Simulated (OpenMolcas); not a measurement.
# Tc³⁺ among point charges: CASSCF and CASPT2 levels and susceptibility

How does a field of 6 point charges split the states of Tc³⁺, and what χT follows?

Method: state-averaged CASSCF and CASPT2, spin-orbit coupling by RASSI with atomic mean-field integrals. Code: OpenMolcas 26.06.

**1. Starting point**

| Quantity | Value |
| --- | --- |
| Species | Tc³⁺ (technetium, Z = 43, 40 electrons) |
| Basis | ANO-RCC-VDZP [6s5p3d1f], 43 functions |
| Scalar Hamiltonian | DKH2, point nucleus |
| Inactive shells | 1s 2s 2p 3s 3p 3d 4s 4p |
| Active space | 4 electrons in 5 orbitals (4d) |
| Some configurations of this space | 4d⁴ |
| Orbitals | optimised for each spin and parity, averaged over all roots |

The outer shells:

4d4
```
4d [↑ ][↑ ][↑ ][↑ ][  ]
```

The ion sits among 6 point charges of -1 e arranged as an octahedron (Oh), 1.9 Å from the ion.

Each step is its own input file, run in one work folder so that later steps find the files of earlier ones. Labels, J, g values, rates, χT and fits are worked out afterwards by a script from the matrices that RASSI stores. The input lists half of the charges; inversion (Group=XYZ) makes the rest.

**2. GATEWAY and SEWARD: basis and integrals**

The input, a.inp:

```
&GATEWAY
Coord
1

Tc 0.0 0.0 0.0
Basis=ANO-RCC-VDZP
Group=XYZ
NoMove
AngMom=0.0 0.0 0.0
AMFI
XField
3 Angstrom 0
1.900000 0.000000 0.000000 -1.000000
0.000000 1.900000 0.000000 -1.000000
0.000000 0.000000 1.900000 -1.000000
&SEWARD
```

On the command line:

```sh
OMP_NUM_THREADS=1 MOLCAS_MEM=1689 MOLCAS_PROJECT=a pymolcas a.inp > a.log
```

Log:

```text
Basis set label: TC.ANO-RCC...6S5P3D1F.

      Electronic valence basis set:
      ------------------
      Associated Effective Charge  43.000000 au
      Associated Actual Charge     43.000000 au
      Nuclear Model: Point charge

      Shell  nPrim  nBasis  Cartesian Spherical Contaminant
         s      21       6        X
         p      18       5        X
         d      13       3                 X
         f       6       1                 X
                  Relativistic Douglas-Kroll-Hess integrals:
                    - DKH order of Hamiltonian: 2
                    - DKH order of Properties : 0
                  Atomic mean-field integrals
```

**3. CASSCF: quintets of even parity, 5 roots**

The input, a.inp:

```
&RASSCF
FileOrb=start.orb
Symmetry=1
Spin=5
nActEl=4 0 0
Inactive=9 9
Ras2=5 0
CIRoot=5 5 1
SDav=5
CIMx=300
Iter=120 100
PrWF=0.3
OrbListing=Nothing
MaxOrb=0
>>> COPY $Project.JobIph JOB001
```

start.orb holds the contracted functions of the basis, ordered by shell, or the orbitals of the step before.

Log, shortened:

```text
[...]
      Number of active orbitals                  5
[...]
      Spin quantum number                      2.0
[...]
      Active orbitals                            5   0
[...]
      Number of CSFs                             5
      Number of root(s) required                 5
[...]
      Convergence after  7 iterations
[...]
      Natural orbitals and occupation numbers for root  1
      sym 1:   1.000000   1.000000  -0.000000   1.000000   1.000000
      Natural orbitals and occupation numbers for root  2
      sym 1:   1.000000   0.000000   1.000000   1.000000   1.000000
      Natural orbitals and occupation numbers for root  3
      sym 1:   1.000000   1.000000   1.000000   1.000000   0.000000
::    RASSCF root number  1 Total energy:  -4285.73166414
::    RASSCF root number  2 Total energy:  -4285.73166414
::    RASSCF root number  3 Total energy:  -4285.69875720
::    RASSCF root number  4 Total energy:  -4285.69875720
::    RASSCF root number  5 Total energy:  -4285.69875720
```

**4. Reference wave functions, triplets of even parity, 45 roots**

The input, a.inp:

```
&RASSCF
FileOrb=start.orb
Symmetry=1
Spin=3
nActEl=4 0 0
Inactive=9 9
Ras2=5 0
CIRoot=45 45 1
SDav=45
CIMx=300
Iter=120 100
PrWF=0.3
OrbListing=Nothing
MaxOrb=0
>>> COPY $Project.JobIph JOB002
```

Log, shortened:

```text
[...]
      Number of active orbitals                  5
[...]
      Spin quantum number                      1.0
[...]
      Active orbitals                            5   0
[...]
      Number of CSFs                            45
      Number of root(s) required                45
[...]
      Convergence after  6 iterations
[...]
      Natural orbitals and occupation numbers for root  1
      sym 1:   1.000187   0.097992   0.999742   0.032726   1.869353
      Natural orbitals and occupation numbers for root  2
      sym 1:   1.869320   0.098019   1.000204   0.032726   0.999731
      Natural orbitals and occupation numbers for root  3
      sym 1:   1.869091   0.032723   1.000020   0.098206   0.999960
::    RASSCF root number  1 Total energy:  -4285.67583351
::    RASSCF root number  2 Total energy:  -4285.67583351
::    RASSCF root number  3 Total energy:  -4285.67583351
[...]
::    RASSCF root number 27 Total energy:  -4285.59178719
::    RASSCF root number 28 Total energy:  -4285.59010795
::    RASSCF root number 29 Total energy:  -4285.59010795
::    RASSCF root number 30 Total energy:  -4285.58530374
```

**5. Reference wave functions, singlets of even parity, 50 roots**

The input, a.inp:

```
&RASSCF
FileOrb=start.orb
Symmetry=1
Spin=1
nActEl=4 0 0
Inactive=9 9
Ras2=5 0
CIRoot=50 50 1
SDav=50
CIMx=300
Iter=120 100
PrWF=0.3
OrbListing=Nothing
MaxOrb=0
>>> COPY $Project.JobIph JOB003
```

Log, shortened:

```text
[...]
      Number of active orbitals                  5
[...]
      Spin quantum number                      0.0
[...]
      Active orbitals                            5   0
[...]
      Number of CSFs                            50
      Number of root(s) required                50
[...]
      Convergence after  6 iterations
[...]
      Natural orbitals and occupation numbers for root  1
      sym 1:   1.236919   0.047927   0.792755   0.101448   1.820951
      Natural orbitals and occupation numbers for root  2
      sym 1:   0.041055   0.916031   1.856843   0.107132   1.078939
      Natural orbitals and occupation numbers for root  3
      sym 1:   1.818853   0.076655   0.954461   0.110864   1.039168
::    RASSCF root number  1 Total energy:  -4285.63550135
::    RASSCF root number  2 Total energy:  -4285.63550135
::    RASSCF root number  3 Total energy:  -4285.63550135
[...]
::    RASSCF root number 27 Total energy:  -4285.54802373
::    RASSCF root number 28 Total energy:  -4285.53560918
::    RASSCF root number 29 Total energy:  -4285.53560918
::    RASSCF root number 30 Total energy:  -4285.53560918
```

**6. RASSI: spin-orbit coupling between the states**

The input, a.inp:

```
&RASSI
NrOfJobIphs=3 5 45 50
1 2 3 4 5
1 2 3 4 5 6 7 8 9 10 11 12 13 14 15 16 17 18 19 20 21 22 23 24 25 26 27
28 29 30 31 32 33 34 35 36 37 38 39 40 41 42 43 44 45
1 2 3 4 5 6 7 8 9 10 11 12 13 14 15 16 17 18 19 20 21 22 23 24 25 26 27
28 29 30 31 32 33 34 35 36 37 38 39 40 41 42 43 44 45 46 47 48 49 50
IphNames
JOB001
JOB002
JOB003
EJob
SpinOrbit
DIPRint=1.0
SOCoupling=1000.0
Subsets=2
Property=9
'ANGMOM' 1 'ANGMOM' 2 'ANGMOM' 3 'MLTPL  1' 1 'MLTPL  1' 2 'MLTPL  1' 3
'AMFI' 1 'AMFI' 2 'AMFI' 3
SOProperty=3
'ANGMOM' 1 'ANGMOM' 2 'ANGMOM' 3
```

On the command line:

```sh
OMP_NUM_THREADS=1 MOLCAS_MEM=1689 MOLCAS_PROJECT=a pymolcas a.inp > a.log
```

Log, shortened:

```text
SPIN-FREE ENERGIES:
  (Shifted by EMIN (a.u.) =      -4285.7316641392)
 SF State       Relative EMIN(au)   Rel lowest level(eV)    D:o, cm**(-1)      L_eff
     1             0.0000000000        0.0000000000              0.0000         2.0
     2             0.0000000000        0.0000000000              0.0000         2.0
     3             0.0329069399        0.8954434517           7222.2385         2.0
     4             0.0329069399        0.8954434517           7222.2385         2.0
     5             0.0329069399        0.8954434517           7222.2385         2.0
     6             0.0558306328        1.5192289147          12253.4076         4.1
     7             0.0558306328        1.5192289147          12253.4076         4.1
     8             0.0558306328        1.5192289147          12253.4076         4.1
     9             0.0810298350        2.2049341384          17783.9932         4.9
    10             0.0810298350        2.2049341384          17783.9932         4.9
[...]
Eigenvalues of complex Hamiltonian:
   -----------------------------------
  (Shifted by EMIN (a.u.) =      -4285.7316641392)
 SO State       Relative EMIN(au)   Rel lowest level(eV)    D:o, cm**(-1)     J-value
     1            -0.0023487137        0.0000000000              0.0000         1.9
     2            -0.0017390259        0.0165904513            133.8110         1.5
     3            -0.0017390259        0.0165904512            133.8110         2.3
     4            -0.0017390259        0.0165904512            133.8110         2.3
     5            -0.0011636087        0.0322483502            260.1005         2.2
     6            -0.0011636087        0.0322483502            260.1005         2.2
     7            -0.0007870233        0.0424957617            342.7514         2.3
     8            -0.0007870233        0.0424957617            342.7514         2.3
     9            -0.0007870233        0.0424957617            342.7514         2.2
    10            -0.0003971757        0.0531040550            428.3131         2.4
    11             0.0301742846        0.8849958696           7137.9731         1.7
[...]
```

Time for these steps: 23 s (1 thread of Arm Neoverse V1, shared host).

Spin-free states, with their symmetry labels:

```tsv
state	degeneracy	E (cm-1)	free-ion L (%)
5E	2	0	D (100)
5T2	3	7222	D (100)
3T1	3	12253	H (51)
3E	2	17784	H (93)
3T1	3	18480	H (44)
3T2	3	19058	F (50)
3A2	1	20626	F (100)
1T2	3	21105	G (50)
3A1	1	21132	G (100)
1E	2	21819	I (78)
3E	2	23995	G (73)
3T1	3	24636	H (66)
1A1	1	25697	G (42)
3T2	3	25809	H (48)
1A2	1	26521	I (97)
1T2	3	26765	I (60)
3T1	3	26877	G (40)
1T1	3	28111	I (50)
3T2	3	30699	G (71)
3E	2	31068	D (75)
1E	2	31577	D (50)
3T1	3	32122	F (37)
3T2	3	32491	D (88)
1T2	3	33524	I (88)
```

With spin-orbit coupling:

```tsv
E (cm-1)	Degeneracy	Label	2S+1
0.0	1	A1	5
133.8	3	T1	5
260.1	2	E	5
342.8	3	T2	5
428.3	1	A2	5
7138	3	T2	5
7175	3	T1	5
7222	1	A1	5
7842	3	T1	5
7862	2	E	5
8252	3	T2	5
11802	1	A1	3
12371	3	T1	3
12741	3	T2	3
12839	2	E	3
17905	1	A1	3
17915	3	T2	3
18057	3	T1	3
18375	3	T1	3
18718	2	E	3
19106	3	T2	3
19360	3	T1	3
19657	2	E	3
19804	3	T2	3
```

The table of states holds 24 of 43 computed; the rest, higher up, is left out.

Powder χT (cm³ K/mol): 0.05 at 2 K, 0.11 at 5 K, 0.23 at 10 K, 0.45 at 20 K, 1.10 at 50 K, 1.77 at 100 K, 2.08 at 150 K, 2.25 at 200 K, 2.35 at 250 K, 2.42 at 300 K.

Orbitals of the lowest block (energies include the constant potential of the surroundings):

```tsv
shell	space	energy (hartree)	mean occupation	⟨r²⟩ (bohr²)
1s	inactive	-776.8019	2.000	0.00155
2s	inactive	-113.2433	2.000	0.0262
2p	inactive	-101.1107	6.000	0.0207
3s	inactive	-20.5188	2.000	0.195
3p	inactive	-16.4175	6.000	0.199
3d	inactive	-9.7610	10.000	0.189
4s	inactive	-2.7451	2.000	1.27
4p	inactive	-1.5011	6.000	1.54
4d	RAS2		4.000	2.73
```

(Part 1 of 2 ends here.)
